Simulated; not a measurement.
# C4H7FSi: single points with varied inputs, part 2 of 2

Gaussian basis; the settings change from run to run. Earlier steps stand in the parts before.

## (6) HSE06/6-31G*

Options: charge +1, multiplicity 2.

File in.yaml:

```yaml
crystal:
  periodic: [false, false, false]
  atoms:
    - {symbol: C, position_ang: [0.831417, 0.621715, -2.074856]}
    - {symbol: C, position_ang: [-0.131464, 0.682763, -1.158170]}
    - {symbol: Si, position_ang: [-0.695500, -0.819942, -0.238570]}
    - {symbol: F, position_ang: [-2.266891, -1.051681, -0.474232]}
    - {symbol: C, position_ang: [-0.423872, -0.650344, 1.585337]}
    - {symbol: C, position_ang: [0.339071, 0.302776, 2.114790]}
    - {symbol: H, position_ang: [1.183346, 1.499289, -2.610385]}
    - {symbol: H, position_ang: [1.312030, -0.318413, -2.332934]}
    - {symbol: H, position_ang: [-0.581123, 1.650784, -0.941979]}
    - {symbol: H, position_ang: [0.000245, -2.010972, -0.792011]}
    - {symbol: H, position_ang: [-0.889997, -1.370299, 2.257052]}
    - {symbol: H, position_ang: [0.833185, 1.047216, 1.496018]}
    - {symbol: H, position_ang: [0.509953, 0.382408, 3.184839]}
basis:
  gaussian: {orbitals: "6-31G*"}
total_charge: 1
magnetization: {spin_polarized: true, initial_magnetization: 1}
hamiltonian: {xc: {name: HSE06}}
```

Command:

```sh
> dft run in.yaml --threads 4 --pin off --events-out ev --progress --plain --max-ram 10444MiB
```

The log of the run (excerpt; [...] marks lines left out):

```text
Functional definition: HSE06
  name "HSE06"
  cite "Heyd, Scuseria & Ernzerhof, J. Chem. Phys. 118, 8207 (2003) doi:10.1063/1.1564060"
  cite "Krukau, Vydrov, Izmaylov & Scuseria, J. Chem. Phys. 125, 224106 (2006) doi:10.1063/1.2404663"
  cite "Heyd & Scuseria, J. Chem. Phys. 120, 7274 (2004) doi:10.1063/1.1668634"
  cite "Ernzerhof & Perdew, J. Chem. Phys. 109, 3313 (1998) doi:10.1063/1.476928"
  cite "Perdew, Burke & Ernzerhof, Phys. Rev. Lett. 77, 3865 (1996) doi:10.1103/PhysRevLett.77.3865"
  parent pbe
[...]
  # The whole range is PBE's own exchange, as in plane waves. The composition of these papers is wPBEh.
[...]
1087 factors; integrals over basis functions are off by at most 1.1e-3 eV
137 factors; integrals over basis functions are off by at most 2.8e-7 eV
[...]
mean field -14834.92792026 eV, -545.1735455943 hartree, gradient 2.0e-5 eV, S^2 0.755476; 7 other end points of the search recorded, 0 dependent functions left out
reference -14834.92795473 eV, -545.1735468611 hartree; 27, 26 occupied and 81, 82 virtual orbitals, 1087 factors
Total energy: -14834.92795473 eV, -545.1735468611 hartree
```

Wall time 7 s (4 threads of Arm Neoverse V2, shared host); peak memory 0.4 GiB.

⟨S²⟩ 0.755.

## (7) B3LYP/x2c-TZVPPall

Options: density fitting with cc-pVTZ-jkfit, D3(BJ) dispersion, relativity set to scalar.

Edit in.yaml of step 6 so:

```diff
@@ -17,5 +17,3 @@
 basis:
-  gaussian: {orbitals: "6-31G*"}
-total_charge: 1
-magnetization: {spin_polarized: true, initial_magnetization: 1}
-hamiltonian: {xc: {name: HSE06}}
+  gaussian: {orbitals: x2c-TZVPPall, fitting: {mean_field: cc-pVTZ-jkfit}}
+hamiltonian: {xc: {name: B3LYP}, dispersion: d3bj, pseudopotentials: {relativity: scalar}}
```

Same command.

The log of the run (excerpt; [...] marks lines left out):

```text
Functional definition: B3LYP
  name "B3LYP"
  cite "Stephens, Devlin, Chabalowski & Frisch, J. Phys. Chem. 98, 11623 (1994) doi:10.1021/j100096a001"
  cite "Becke, Phys. Rev. A 38, 3098 (1988) doi:10.1103/PhysRevA.38.3098"
  cite "Lee, Yang & Parr, Phys. Rev. B 37, 785 (1988) doi:10.1103/PhysRevB.37.785"
  cite "Vosko, Wilk & Nusair, Can. J. Phys. 58, 1200 (1980) doi:10.1139/p80-159"
[...]
726 factors; integrals over basis functions are off by at most 9.9e-1 eV
[...]
mean field -14881.93080332 eV, -546.9008696872 hartree, gradient 4.4e-5 eV, S^2 0.000000; 0 other end points of the search recorded, 0 dependent functions left out
reference -14881.93110302 eV, -546.9008807008 hartree; 27, 27 occupied and 268, 268 virtual orbitals, 726 factors
Total energy: -14882.45707788 eV, -546.9202099202 hartree
Relativity: scalar
```

Wall time 2.9 s (4 threads of Arm Neoverse V2, shared host); peak memory 0.52 GiB.

## (8) HF/aug-cc-pVTZ

Options: atoms shaken by 0.03 Å, the search for lower states set to off.

File in.yaml:

```yaml
crystal:
  periodic: [false, false, false]
  atoms:
    - {symbol: C, position_ang: [0.839374, 0.576293, -2.081268]}
    - {symbol: C, position_ang: [-0.190139, 0.698967, -1.127222]}
    - {symbol: Si, position_ang: [-0.628266, -0.798839, -0.239556]}
    - {symbol: F, position_ang: [-2.289205, -1.039612, -0.459829]}
    - {symbol: C, position_ang: [-0.427058, -0.666826, 1.595096]}
    - {symbol: C, position_ang: [0.336087, 0.326814, 2.066569]}
    - {symbol: H, position_ang: [1.201893, 1.531073, -2.612251]}
    - {symbol: H, position_ang: [1.390226, -0.305606, -2.331120]}
    - {symbol: H, position_ang: [-0.659735, 1.591653, -0.988429]}
    - {symbol: H, position_ang: [-0.019782, -2.030954, -0.789631]}
    - {symbol: H, position_ang: [-0.901076, -1.364065, 2.254491]}
    - {symbol: H, position_ang: [0.824750, 1.068974, 1.519713]}
    - {symbol: H, position_ang: [0.547680, 0.390137, 3.194981]}
basis:
  gaussian: {orbitals: aug-cc-pVTZ}
hamiltonian: {xc: {name: HF}}
scf: {lower_state_search: off}
```

Same command.

The log of the run:

```text
Functional definition: HF
  name "HF"
  cite "Fock, Z. Phys. 61, 126 (1930) doi:10.1007/BF01340294"
  parent pbe
  exchange = exact_x
  correlation = 0
these checks for a lower state are left out or cut short: stability, starts, cluster_reference, orbital_swaps, neighbouring_geometries, increment
2081 factors; their error is unknown
mean field evaluation 1: about -14798.9267 eV, gradient 4.4e1 eV
mean field evaluation 2: about -14802.8378 eV, gradient 2.2e1 eV
mean field evaluation 4: about -14803.7116 eV, gradient 1.4e0 eV
mean field evaluation 8: about -14803.9595 eV, gradient 5.7e-1 eV
mean field -14803.95981229 eV, -544.0354886172 hartree, gradient 1.5e-6 eV, S^2 0.000000; 0 other end points of the search recorded, 0 dependent functions left out
reference -14803.95981229 eV, -544.0354886172 hartree; 27, 27 occupied and 414, 414 virtual orbitals, 2081 factors
Total energy: -14803.95981229 eV, -544.0354886172 hartree
Checks for a lower state left out: stability, starts, cluster_reference, orbital_swaps, neighbouring_geometries, increment
```

Wall time 3.3 s (4 threads of Arm Neoverse V2, shared host); peak memory 1.3 GiB.

## (9) BLYP/cc-pVDZ

Options: charge -1, multiplicity 2, restricted open-shell orbitals, atoms shaken by 0.15 Å.

File in.yaml:

```yaml
crystal:
  periodic: [false, false, false]
  atoms:
    - {symbol: C, position_ang: [0.906823, 0.825695, -1.862039]}
    - {symbol: C, position_ang: [-0.187638, 0.785040, -0.966395]}
    - {symbol: Si, position_ang: [-0.441894, -0.670774, -0.320030]}
    - {symbol: F, position_ang: [-2.253845, -0.968209, -0.287736]}
    - {symbol: C, position_ang: [-0.448332, -0.640759, 1.564089]}
    - {symbol: C, position_ang: [0.157472, 0.163224, 2.133457]}
    - {symbol: H, position_ang: [1.012111, 1.556523, -2.917274]}
    - {symbol: H, position_ang: [1.389330, -0.322798, -2.233623]}
    - {symbol: H, position_ang: [-0.592733, 1.491817, -0.901578]}
    - {symbol: H, position_ang: [0.023935, -1.993403, -0.801251]}
    - {symbol: H, position_ang: [-1.074823, -1.250190, 2.343679]}
    - {symbol: H, position_ang: [0.716716, 1.118730, 1.337009]}
    - {symbol: H, position_ang: [0.566446, 0.471277, 3.277482]}
basis:
  gaussian: {orbitals: cc-pVDZ}
total_charge: -1
magnetization: {spin_polarized: false, initial_magnetization: 1}
hamiltonian: {xc: {name: BLYP}}
```

Same command.

The log of the run (excerpt; [...] marks lines left out):

```text
Functional definition: BLYP
  name "BLYP"
  cite "Becke, Phys. Rev. A 38, 3098 (1988) doi:10.1103/PhysRevA.38.3098"
  cite "Lee, Yang & Parr, Phys. Rev. B 37, 785 (1988) doi:10.1103/PhysRevB.37.785"
[...]
1500 factors; their error is unknown
[...]
mean field -14846.30184319 eV, -545.5915295523 hartree, gradient 1.7e-5 eV, S^2 0.750000; 3 other end points of the search recorded, 0 dependent functions left out
reference -14846.30226134 eV, -545.5915449190 hartree; 28, 27 occupied and 95, 96 virtual orbitals, 1500 factors
Total energy: -14846.30226134 eV, -545.5915449190 hartree
```

Run time: 3.6 s. Hardware: 4 threads of Arm Neoverse V2, shared host; peak memory 0.25 GiB.

## (10) wB97X-V/ANO-RCC-VTZP

Options: unrestricted orbitals.

File in.yaml:

```yaml
crystal:
  periodic: [false, false, false]
  atoms:
    - {symbol: C, position_ang: [0.831417, 0.621715, -2.074856]}
    - {symbol: C, position_ang: [-0.131464, 0.682763, -1.158170]}
    - {symbol: Si, position_ang: [-0.695500, -0.819942, -0.238570]}
    - {symbol: F, position_ang: [-2.266891, -1.051681, -0.474232]}
    - {symbol: C, position_ang: [-0.423872, -0.650344, 1.585337]}
    - {symbol: C, position_ang: [0.339071, 0.302776, 2.114790]}
    - {symbol: H, position_ang: [1.183346, 1.499289, -2.610385]}
    - {symbol: H, position_ang: [1.312030, -0.318413, -2.332934]}
    - {symbol: H, position_ang: [-0.581123, 1.650784, -0.941979]}
    - {symbol: H, position_ang: [0.000245, -2.010972, -0.792011]}
    - {symbol: H, position_ang: [-0.889997, -1.370299, 2.257052]}
    - {symbol: H, position_ang: [0.833185, 1.047216, 1.496018]}
    - {symbol: H, position_ang: [0.509953, 0.382408, 3.184839]}
basis:
  gaussian: {orbitals: ANO-RCC-VTZP}
magnetization: {spin_polarized: true, initial_magnetization: 0}
hamiltonian: {xc: {name: wB97X-V}}
```

Launched as before.

The log of the run (excerpt; [...] marks lines left out):

```text
Functional definition: wB97X-V
  name "wB97X-V"
  cite "Mardirossian & Head-Gordon, Phys. Chem. Chem. Phys. 16, 9904 (2014) doi:10.1039/C3CP54374A"
  cite "Becke, J. Chem. Phys. 107, 8554 (1997) doi:10.1063/1.475007"
  cite "Vydrov & Van Voorhis, J. Chem. Phys. 133, 244103 (2010) doi:10.1063/1.3521275"
[...]
      + integral(e_c_pw_opposite_spin*poly(b97_u_opposite, cos0, cos1)) + vv10(b, c)
1808 factors; their error is unknown
515 factors; integrals over basis functions are off by at most 8.0e-6 eV
[...]
mean field -14877.99618960 eV, -546.7562752997 hartree, gradient 3.7e-5 eV, S^2 0.000000; 0 other end points of the search recorded, 0 dependent functions left out
reference -14877.99618623 eV, -546.7562751760 hartree; 27, 27 occupied and 255, 255 virtual orbitals, 1808 factors
Total energy: -14877.99618623 eV, -546.7562751760 hartree
Relativity: scalar
```

Wall time 27 s (4 threads of Arm Neoverse V2, shared host); peak memory 1.9 GiB.

⟨S²⟩ 0.000.

## (11) The runs in one table

| level | charge | multiplicity | geometry | functions | energy (eV) | time |
| --- | --- | --- | --- | --- | --- | --- |
| wB97M-V/aug-cc-pVDZ | 0 | 1 | relaxed | 205 | -14854.437 | 9.5 s |
| SPW92/6-31++G** | 0 | 1 | relaxed | 160 | -14767.835 | 0.6 s |
| RPA/pcseg-2 | 0 | 1 | relaxed | 282 | -14836.934 | 4.6 s |
| r2SCANh/6-31G* | 1 | 2 | shaken | 108 | -14838.215 | 8 s |
| HSE06/6-31G* | 1 | 2 | relaxed | 108 | -14834.928 | 7 s |
| B3LYP/x2c-TZVPPall | 0 | 1 | relaxed | 295 | -14882.457 | 2.9 s |
| HF/aug-cc-pVTZ | 0 | 1 | shaken | 441 | -14803.960 | 3.3 s |
| BLYP/cc-pVDZ | -1 | 2 | shaken | 123 | -14846.302 | 3.6 s |
| wB97X-V/ANO-RCC-VTZP | 0 | 1 | relaxed | 282 | -14877.996 | 27 s |

## (12) Summary of results

This closing draws on all 2 parts.

| quantity | value |
| --- | --- |
| runs | 9 |
| quickest | SPW92/6-31++G**, 0.6 s |
| slowest | wB97X-V/ANO-RCC-VTZP, 27 s |
| spread of total energies, same state and geometry | 114.6 eV |

Run time spans a factor of 45, from SPW92/6-31++G** to wB97X-V/ANO-RCC-VTZP. The jobs differ in tasks and options as well as level. The totals spread over 115 eV; they can't be compared across methods or bases. Some of these runs are scalar-relativistic and others not, which shifts the totals of all-electron atoms past neon by several eV an atom and more; core potentials, where a basis has them, take the core out of the total altogether. At the PBE0-D4/def2-TZVP geometry and in the same state, the sound runs without point charges leave forces up to 1.65 eV/Å (wB97M-V/aug-cc-pVDZ).
